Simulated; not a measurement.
# Na2C: what a guessed cell relaxes into

The task: take a trial cell of Na2C to zero force and stress.

Method: DFT PBE, scalar-relativistic, plane waves, PAW.

1 further run of the same task is left out (it didn't finish).

## 1. The system as given

It takes space group Fmmm (No. 69, orthorhombic). The conventional cell has a = 3.224 Å, b = 4.669 Å, c = 13.496 Å, α = 90.00°, β = 90.00°, γ = 90.00°. Na (site symmetry mm2) has 6 Na at 2.73 to 2.84 Å and 2 C at 2.79 Å as nearest neighbours. C (site symmetry mmm) has 4 Na at 2.79 Å and 4 C at 2.84 Å as nearest neighbours.

Coordinates:

```
CELL_PARAMETERS angstrom
0.00000 2.33468 6.74795
1.61215 0.00000 6.74795
1.61215 2.33468 0.00000
ATOMIC_POSITIONS crystal
Na 0.33141 0.33141 0.66859
Na 0.66859 0.66859 0.33141
C 0.00000 0.00000 0.00000
```

The cell is invented: species swapped into a database cell of TiMo2 (Fmmm, No. 69), with C on the Ti sites and Na on the Mo sites. Its size is a rough estimate.

## 2. Probe: one point on a coarse mesh

input.yaml reads:

```yaml
crystal:
  lattice:
    - [0.0, 2.33468274, 6.74794643]
    - [1.61214962, 0.0, 6.74794643]
    - [1.61214962, 2.33468274, 0.0]
  atoms:
    - { symbol: Na, position: [0.33141479, 0.33141479, 0.66858521] }
    - { symbol: Na, position: [0.66858521, 0.66858521, 0.33141479] }
    - { symbol: C, position: [0.0, 0.0, 0.0] }
basis:
  ecutwfc: 420
kpoints:
  mp_grid: { grid: [6, 6, 6] }
hamiltonian:
  xc: pbe
scf:
  occupations: { method: gaussian, width: 0.1 }
  lower_state_search: "off"
output:
  forces: true
  stress: true
  eigenvalues: true
```

Command:

```sh
$ dft run input.yaml --threads 1 --pin off --max-ram 2048MiB --backend cpu --events-out ev --progress --plain --runs-dir out
```

The log of the run (excerpt; [...] marks lines left out):

```text
Warning: RAYON_NUM_THREADS=1 ignored (pool sized by the plan → 1); use --threads N
[...]
Pseudopotentials: kind: paw
Pseudopotential: Na, paw, valence charge 9, recommended cutoff 420 eV (normal), Na.paw
Pseudopotential: C, paw, valence charge 4, recommended cutoff 420 eV (normal), C.paw
Functional definition: PBE
[...]
Crystal: 3 atoms, lattice volume = 50.797 Å³
Basis set: ecut = 420 eV, 977 PW (Γ), FFT grids on a1−a2, a2, a3, exchange–correlation on 40×96×40 points (8 copies of the dense FFT grid, shifted against one another)
Bands: 15, of which v1, the nominal top of the filled ones, is band 11 counted from 1 (10 counted from 0)
Symmetry: 8 space group operations
[...]
SCF converged after 7 iterations
Free energy (F): -3217.844420 eV
[...]
E sigma→0 (E₀):  -3217.840624 eV
Entropy (-TS):   -0.007591 eV (-2.530 meV/atom)
Fermi energy:    4.589106 eV
[...]
--- Forces (eV/Å), atoms counted from 1 ---
  atom   1  Na    -0.00000000    -0.00000000     2.29254380
  atom   2  Na     0.00000000     0.00000000    -2.29254380
  atom   3  C     -0.00000000     0.00000000    -0.00000000
[...]
--- Stress (GPa, compression-positive) ---
        7.448710      -0.000000      -0.000000
       -0.000000       4.115777      -0.000000
       -0.000000      -0.000000      -0.796351
  P = ⅓ Tr σ = 3.5894 GPa (35.894 kbar)
--- Band table (eV; the first three rows and the last of 46) ---
  k-point 0: bands = ["-48.1433", "-48.1011", "-20.1511", "-19.9935", "-19.9215", "-19.9210", "-19.9095", "-19.8921", "-5.3096", "1.2577", "1.9982", "7.2505", "8.0088", "8.4753", "11.0036"]
[...]
```

Wall time 1.4 s (1 thread of Intel Xeon Platinum 8375C at 2.90GHz (Ice Lake), shared host); peak memory 0.44 GiB.

The probe gives pressure 3.6 GPa, largest force 2.29 eV/Å, gap on this mesh none (metal). A cheap, loose relaxation comes first.

## 3. Spin check on a coarse mesh

input.yaml, as its differences from that of step 2:

```diff
@@ -8,3 +8,3 @@
     - { symbol: Na, position: [0.66858521, 0.66858521, 0.33141479] }
-    - { symbol: C, position: [0.0, 0.0, 0.0] }
+    - { symbol: C, position: [0.0, 0.0, 0.0], spin: 1.0 }
 basis:
@@ -22 +22,4 @@
   eigenvalues: true
+  populations: true
+magnetization:
+  spin_polarized: true
```

Command:

```sh
$ dft run input.yaml --threads 1 --pin off --max-ram 2048MiB --backend cpu --events-out ev --progress --plain --runs-dir out
```

The log of the run (excerpt; [...] marks lines left out):

```text
[...]
SCF converged after 26 iterations
Magnetization: 0.0000 μB (11.0000 up, 11.0000 down)
Absolute magnetization: 0.0000 μB (∫|ρ↑−ρ↓|, with the PAW one-centre terms)
Spin contamination: 0.0000 ħ² per cell (⟨S²⟩ above its minimum at these occupations)
[...]
  P = ⅓ Tr σ = 3.5894 GPa (35.894 kbar)
--- Band table (eV; the first three rows and the last of 92) ---
  k-point 0 ↑: bands = ["-48.1433", "-48.1011", "-20.1511", "-19.9935", "-19.9215", "-19.9210", "-19.9095", "-19.8921", "-5.3096", "1.2577", "1.9982", "7.2505", "8.0088", "8.4753", "11.0036", "17.1704"]
[...]
--- Löwdin populations: 3 sites ---
  site symbol       q [e]    m [muB]
     0     Na      8.6094    -0.0000
     1     Na      8.6094    -0.0000
     2      C      4.6346     0.0000
  spilling = 0.006662 (of n_electrons = 22.000000)
```

It took 8 s on 1 thread of Intel Xeon Platinum 8375C at 2.90GHz (Ice Lake), shared host; peak memory 0.45 GiB.

By site:

```csv
atom,Löwdin electrons
Na1,8.61
Na2,8.61
C3,4.63
```

The same cell is solved with trial moments on C. The largest site moment that stays is 0.00 μB and the cell's total 0.00 μB. The workflow keeps spin only above 0.25 μB on a site, so the next run goes without spin.

(Continued in part 2 of 3.)
